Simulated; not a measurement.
# NbSb: the cost of one run

Computed with an electronic-structure code (DFT r2SCAN, scalar-relativistic, plane waves, PAW, unless a step's input says otherwise).

3 further runs of the same task are left out: 3 set aside as unsound or not needed.

### 1 The structure to begin with

It takes space group P-6m2 (No. 187, hexagonal). The conventional cell has a = 3.316 Å, b = 3.316 Å, c = 3.316 Å, α = 90.00°, β = 90.00°, γ = 120.00°. Ta (site symmetry -6m2) is surrounded by 6 P at 2.53 Å. P (site symmetry -6m2) has 6 Ta at 2.53 Å as nearest neighbours.

Coordinates:

```cif
data_structure
_symmetry_space_group_name_H-M 'P-6m2'
_symmetry_Int_Tables_number 187
_cell_length_a 3.3155
_cell_length_b 3.3155
_cell_length_c 3.3157
_cell_angle_alpha 90.000
_cell_angle_beta 90.000
_cell_angle_gamma 120.000
_cell_volume 31.57
loop_
_atom_site_label
_atom_site_type_symbol
_atom_site_symmetry_multiplicity
_atom_site_Wyckoff_symbol
_atom_site_fract_x
_atom_site_fract_y
_atom_site_fract_z
_atom_site_occupancy
Ta1 Ta 1 e 0.66667 0.33333 0.00000 1
P1 P 1 b 0.00000 0.00000 0.50000 1
```

It goes back to an entry of the Materials Project, which need not be the stable form.

This cell was relaxed beforehand with the same method: volume 15.78 Å³/atom, gap on the mesh none (metal).

### 2 The substitution P → Sb, Ta → Nb

The start of NbSb: fractional positions of relaxed TaP, cell scaled by 1.063, a guess from tabulated radii.

### 3 Probe: one point at the start (NbSb)

File input.yaml:

```yaml
crystal:
  lattice:
    - [3.5248105086, 0.0, 0.0]
    - [-1.7624052543, 3.052575444, 0.0]
    - [0.0, 0.0, 3.525020994]
  atoms:
    - { symbol: Nb, position: [0.6666666667, 0.3333333333, 0.0] }
    - { symbol: Sb, position: [0.0, 0.0, 0.5] }
basis:
  ecutwfc: 500
kpoints:
  mp_grid: { grid: [6, 6, 6] }
hamiltonian:
  xc: r2scan
scf:
  occupations: { method: gaussian, width: 0.1 }
output:
  forces: true
  stress: true
  eigenvalues: true
```

Launch:

```console
$ dft run input.yaml --threads 1 --pin off --max-ram 1331MiB --backend cpu --events-out ev --progress --plain --runs-dir out
```

**Question.** How long does this run take on 1 thread of an Arm CPU, shared host, and how much memory does it need?

About 8.5 s, with a peak of 0.44 GiB.
